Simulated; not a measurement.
# C2H6BCl: single points with varied inputs, part 2 of 2

Gaussian basis; the settings change from run to run. The steps go on from the part before.

## Step 6: revPBE/def2-TZVPP

This run has coordinates scaled by 0.92, D3(BJ) with three-body dispersion.

Contents of in.yaml:

```yaml
crystal:
  periodic: [false, false, false]
  atoms:
    - {symbol: B, position_ang: [-1.106944, 0.692207, -0.266031]}
    - {symbol: C, position_ang: [-0.282197, -0.465856, -0.106633]}
    - {symbol: C, position_ang: [1.010426, -0.254981, 0.358805]}
    - {symbol: Cl, position_ang: [1.886302, 0.599321, -0.743641]}
    - {symbol: H, position_ang: [-2.052180, 0.620590, -0.825964]}
    - {symbol: H, position_ang: [-0.845910, 1.644569, 0.222108]}
    - {symbol: H, position_ang: [-0.276201, -1.042845, -0.932455]}
    - {symbol: H, position_ang: [-0.788465, -1.021305, 0.580616]}
    - {symbol: H, position_ang: [1.016084, 0.287913, 1.201664]}
    - {symbol: H, position_ang: [1.515629, -1.106625, 0.514108]}
basis:
  gaussian: {orbitals: def2-TZVPP}
hamiltonian: {xc: {name: revPBE}, dispersion: d3bjatm}
```

On the command line:

```bash
$ dft run in.yaml --threads 2 --pin off --events-out ev --progress --plain --max-ram 4352MiB
```

The log of the run:

```text
Functional definition: revPBE
  name "revPBE"
  cite "Zhang & Yang, Phys. Rev. Lett. 80, 890 (1998) doi:10.1103/PhysRevLett.80.890"
  cite "Perdew, Burke & Ernzerhof, Phys. Rev. Lett. 77, 3865 (1996) doi:10.1103/PhysRevLett.77.3865"
  parameter kappa = 1.245
  parameter beta = 0.06672455060314922
  exchange = pbe_x(kappa = kappa, mu = beta*pi^2/3)
  correlation = pbe_c(beta = beta)
1177 factors; their error is unknown
mean field evaluation 1: about -15351.6399 eV, gradient 8.0e1 eV
mean field evaluation 2: about -15322.0927 eV, gradient 1.3e2 eV
mean field evaluation 4: about -15366.3619 eV, gradient 6.9e0 eV
mean field evaluation 8: about -15366.4324 eV, gradient 4.7e-1 eV
mean field evaluation 16: about -15366.4327 eV, gradient 6.3e-5 eV
mean field -15366.43273163 eV, -564.7059871451 hartree, gradient 6.3e-5 eV, S^2 0.000000; 0 other end points of the search recorded, 0 dependent functions left out
reference -15366.43278445 eV, -564.7059890862 hartree; 20, 20 occupied and 199, 199 virtual orbitals, 1177 factors
Total energy: -15366.97795924 eV, -564.7260238904 hartree
```

Run time: 2 s. Hardware: 2 threads of Arm Neoverse V2, shared host; peak memory 0.25 GiB.

## Step 7: B2PLYP/aug-pcseg-2

Set apart from the defaults: a grid of angular degree 23.

Contents of in.yaml:

```yaml
crystal:
  periodic: [false, false, false]
  atoms:
    - {symbol: B, position_ang: [-1.203200, 0.752399, -0.289164]}
    - {symbol: C, position_ang: [-0.306736, -0.506365, -0.115905]}
    - {symbol: C, position_ang: [1.098289, -0.277153, 0.390005]}
    - {symbol: Cl, position_ang: [2.050328, 0.651436, -0.808305]}
    - {symbol: H, position_ang: [-2.230631, 0.674554, -0.897787]}
    - {symbol: H, position_ang: [-0.919468, 1.787575, 0.241421]}
    - {symbol: H, position_ang: [-0.300219, -1.133527, -1.013538]}
    - {symbol: H, position_ang: [-0.857027, -1.110114, 0.631104]}
    - {symbol: H, position_ang: [1.104439, 0.312949, 1.306156]}
    - {symbol: H, position_ang: [1.647423, -1.202853, 0.558813]}
basis:
  gaussian: {orbitals: aug-pcseg-2, final_grid: {core_spheres: 8, valence_spheres: 7, degree: 23}}
hamiltonian: {xc: {name: B2PLYP}}
output: {forces: true}
```

The command is unchanged.

The log of the run, shortened:

```text
Functional definition: B2PLYP
  name "B2PLYP"
  cite "Grimme, J. Chem. Phys. 124, 034108 (2006) doi:10.1063/1.2148954"
  cite "Becke, Phys. Rev. A 38, 3098 (1988) doi:10.1103/PhysRevA.38.3098"
  cite "Lee, Yang & Parr, Phys. Rev. B 37, 785 (1988) doi:10.1103/PhysRevB.37.785"
[...]
1974 factors; integrals over basis functions are off by at most 7.5e-4 eV
[...]
mean field -15359.77288134 eV, -564.4612421612 hartree, gradient 4.6e-6 eV, S^2 0.000000; 0 other end points of the search recorded, 0 dependent functions left out
8 core orbitals not correlated: weight in the atoms' cores, before any rotation towards them, 1.000 or more for the frozen orbitals, at most 0.000 for the correlated occupied ones
reference -15359.77307678 eV, -564.4612493437 hartree; 12, 12 occupied and 306, 306 virtual orbitals, 1974 factors
second order -20.98149441 eV of doubles, -0.00000000 eV of singles
[...]
Atom 0 at    -1.203200     0.752399    -0.289164 Å, force    -0.174866     0.205435    -0.028289 eV/Å
Atom 1 at    -0.306736    -0.506365    -0.115905 Å, force    -0.157763    -0.217299    -0.052172 eV/Å
Atom 2 at     1.098289    -0.277153     0.390005 Å, force     0.027407    -0.186199     0.372315 eV/Å
Atom 3 at     2.050328     0.651436    -0.808305 Å, force     0.196823     0.165707    -0.219624 eV/Å
Atom 4 at    -2.230631     0.674554    -0.897787 Å, force     0.150662     0.015929     0.087682 eV/Å
Atom 5 at    -0.919468     1.787575     0.241421 Å, force    -0.044351    -0.152369    -0.073821 eV/Å
Atom 6 at    -0.300219    -1.133527    -1.013538 Å, force     0.008488     0.075365     0.096807 eV/Å
Atom 7 at    -0.857027    -1.110114     0.631104 Å, force     0.063232     0.055441    -0.063146 eV/Å
Atom 8 at     1.104439     0.312949     1.306156 Å, force     0.001491    -0.084250    -0.109159 eV/Å
Atom 9 at     1.647423    -1.202853     0.558813 Å, force    -0.071123     0.122240    -0.010593 eV/Å
Dipole moment:    -0.207569    -0.307915     0.272093 e Å
```

Run time: 30 s. Hardware: 2 threads of Arm Neoverse V2, shared host; peak memory 1.4 GiB.

Largest force 0.417 eV/Å, dipole 2.21 D.

## Step 8: B2PLYP/6-31G

Options: the search for lower states set to off.

in.yaml, as its differences from that of step 7:

```diff
@@ -14,4 +14,4 @@
 basis:
-  gaussian: {orbitals: aug-pcseg-2, final_grid: {core_spheres: 8, valence_spheres: 7, degree: 23}}
+  gaussian: {orbitals: 6-31G}
 hamiltonian: {xc: {name: B2PLYP}}
-output: {forces: true}
+scf: {lower_state_search: off}
```

The command is unchanged.

The log of the run, shortened:

```text
Functional definition: B2PLYP
  name "B2PLYP"
  cite "Grimme, J. Chem. Phys. 124, 034108 (2006) doi:10.1063/1.2148954"
  cite "Becke, Phys. Rev. A 38, 3098 (1988) doi:10.1103/PhysRevA.38.3098"
  cite "Lee, Yang & Parr, Phys. Rev. B 37, 785 (1988) doi:10.1103/PhysRevB.37.785"
[...]
712 factors; integrals over basis functions are off by at most 2.3e-4 eV
[...]
mean field -15356.29751905 eV, -564.3335249529 hartree, gradient 1.2e-6 eV, S^2 0.000000; 0 other end points of the search recorded, 0 dependent functions left out
8 core orbitals not correlated: weight in the atoms' cores, before any rotation towards them, 1.000 or more for the frozen orbitals, at most 0.000 for the correlated occupied ones
reference -15356.29765387 eV, -564.3335299074 hartree; 12, 12 occupied and 32, 32 virtual orbitals, 712 factors
second order -9.21479359 eV of doubles, -0.00000000 eV of singles
Total energy: -15358.78564814 eV, -564.4249620103 hartree
Checks for a lower state left out: stability, starts, cluster_reference, orbital_swaps, neighbouring_geometries, increment
```

Run time: 0.55 s. Hardware: 2 threads of Arm Neoverse V2, shared host.

## Step 9: wB97/6-31G

Set apart from the defaults: atoms shaken by 0.03 Å, finite nuclei, the search for lower states set to off.

Contents of in.yaml:

```yaml
crystal:
  periodic: [false, false, false]
  atoms:
    - {symbol: B, position_ang: [-1.170959, 0.752379, -0.265766]}
    - {symbol: C, position_ang: [-0.328613, -0.484333, -0.094467]}
    - {symbol: C, position_ang: [1.091736, -0.278226, 0.444530]}
    - {symbol: Cl, position_ang: [2.136116, 0.650336, -0.780721]}
    - {symbol: H, position_ang: [-2.198819, 0.725451, -0.878149]}
    - {symbol: H, position_ang: [-0.880603, 1.779608, 0.296975]}
    - {symbol: H, position_ang: [-0.284066, -1.128958, -0.998834]}
    - {symbol: H, position_ang: [-0.808106, -1.056805, 0.638461]}
    - {symbol: H, position_ang: [1.110940, 0.283622, 1.280363]}
    - {symbol: H, position_ang: [1.618657, -1.175928, 0.599468]}
basis:
  gaussian: {orbitals: 6-31G, nuclear_model: gaussian}
hamiltonian: {xc: {name: wB97}}
scf: {lower_state_search: off}
```

Launched as before.

The log of the run, shortened:

```text
Functional definition: wB97
  name "wB97"
  cite "Chai & Head-Gordon, J. Chem. Phys. 128, 084106 (2008) doi:10.1063/1.2834918"
  cite "Becke, J. Chem. Phys. 107, 8554 (1997) doi:10.1063/1.475007"
[...]
  # The coefficients of nought are those of the uniform gas.
[...]
      + integral(e_c_pw_opposite_spin*poly(b97_u_opposite, 1, cos1, cos2, cos3, cos4))
[...]
712 factors; integrals over basis functions are off by at most 2.3e-4 eV
311 factors; integrals over basis functions are off by at most 1.2e-5 eV
[...]
mean field -15367.64692139 eV, -564.7506077960 hartree, gradient 7.3e-6 eV, S^2 0.000000; 0 other end points of the search recorded, 0 dependent functions left out
reference -15367.64691440 eV, -564.7506075391 hartree; 20, 20 occupied and 32, 32 virtual orbitals, 712 factors
Total energy: -15367.64691440 eV, -564.7506075391 hartree
Checks for a lower state left out: stability, starts, cluster_reference, orbital_swaps, neighbouring_geometries, increment
```

Run time: 1.2 s. Hardware: 2 threads of Arm Neoverse V2, shared host.

## Step 10: rPW86-PBE/def2-TZVP

Options: charge +1, multiplicity 2, density fitting with def2-universal-jkfit, rVV10 dispersion.

Contents of in.yaml:

```yaml
crystal:
  periodic: [false, false, false]
  atoms:
    - {symbol: B, position_ang: [-1.203200, 0.752399, -0.289164]}
    - {symbol: C, position_ang: [-0.306736, -0.506365, -0.115905]}
    - {symbol: C, position_ang: [1.098289, -0.277153, 0.390005]}
    - {symbol: Cl, position_ang: [2.050328, 0.651436, -0.808305]}
    - {symbol: H, position_ang: [-2.230631, 0.674554, -0.897787]}
    - {symbol: H, position_ang: [-0.919468, 1.787575, 0.241421]}
    - {symbol: H, position_ang: [-0.300219, -1.133527, -1.013538]}
    - {symbol: H, position_ang: [-0.857027, -1.110114, 0.631104]}
    - {symbol: H, position_ang: [1.104439, 0.312949, 1.306156]}
    - {symbol: H, position_ang: [1.647423, -1.202853, 0.558813]}
basis:
  gaussian: {orbitals: def2-TZVP, fitting: {mean_field: def2-universal-jkfit}}
total_charge: 1
magnetization: {spin_polarized: true, initial_magnetization: 1}
hamiltonian: {xc: {name: rPW86-PBE}, dispersion: rvv10}
```

Same command.

The log of the run, shortened:

```text
Functional definition: rPW86-PBE+rVV10
  name "rPW86-PBE+rVV10"
  cite "Murray, Lee & Langreth, J. Chem. Theory Comput. 5, 2754 (2009) doi:10.1021/ct900365q"
  cite "Perdew, Burke & Ernzerhof, Phys. Rev. Lett. 77, 3865 (1996) doi:10.1103/PhysRevLett.77.3865"
  cite "Vydrov & Van Voorhis, J. Chem. Phys. 133, 244103 (2010) doi:10.1063/1.3521275"
  cite "Sabatini, Gorni & de Gironcoli, Phys. Rev. B 87, 041108(R) (2013) doi:10.1103/PhysRevB.87.041108"
  parent "pbe"
[...]
461 factors; integrals over basis functions are off by at most 3.9e-1 eV
[...]
mean field -15374.61927106 eV, -565.0068369203 hartree, gradient 5.1e-6 eV, S^2 0.751622; 7 other end points of the search recorded, 0 dependent functions left out
reference -15374.61937904 eV, -565.0068408885 hartree; 20, 19 occupied and 146, 147 virtual orbitals, 461 factors
Total energy: -15374.61937904 eV, -565.0068408885 hartree
```

Wall time 21 s (2 threads of Arm Neoverse V2, shared host); peak memory 0.36 GiB.

⟨S²⟩ 0.752.

## Step 11: The runs in one table

```tsv
level	charge	multiplicity	geometry	functions	energy (eV)	time
BHLYP/def2-mTZVP	0	1	relaxed	97	-15369.774	1.6 s
CCSD(T)/6-31++G**	-1	2	relaxed, point charge	116	-15346.831	2.6 min
r2SCAN/def2-SVPD	0	1	shaken	135	-15339.043	5.5 s
r2SCAN50/def2-TZVPP	0	1	relaxed	219	-15368.618	7.5 s
revPBE/def2-TZVPP	0	1	scaled	219	-15366.978	2 s
B2PLYP/aug-pcseg-2	0	1	relaxed	326	-15365.438	30 s
B2PLYP/6-31G	0	1	relaxed	52	-15358.786	0.55 s
wB97/6-31G	0	1	shaken	52	-15367.647	1.2 s
rPW86-PBE/def2-TZVP	1	2	relaxed	166	-15374.619	21 s
```

## Step 12: What came out

What follows sums up all 2 parts.

| quantity | value |
| --- | --- |
| runs | 9 |
| quickest | B2PLYP/6-31G, 0.55 s |
| slowest | CCSD(T)/6-31++G**, 2.6 min |
| spread of total energies, same state and geometry | 11.0 eV |
| dipole, same state and geometry | 2.21 to 2.37 D |

CCSD(T)/6-31++G** took 288 times as long as B2PLYP/6-31G. The jobs differ in tasks and options as well as level. Total energies at one charge and spin differ by 11 eV between levels, so only differences within one level mean anything. At the PBE0-D4/def2-TZVP geometry and in the same state, runs without warnings or point charges leave forces up to 0.68 eV/Å (BHLYP/def2-mTZVP). At that geometry and state the dipole changes by 7 % between the lowest and highest value.
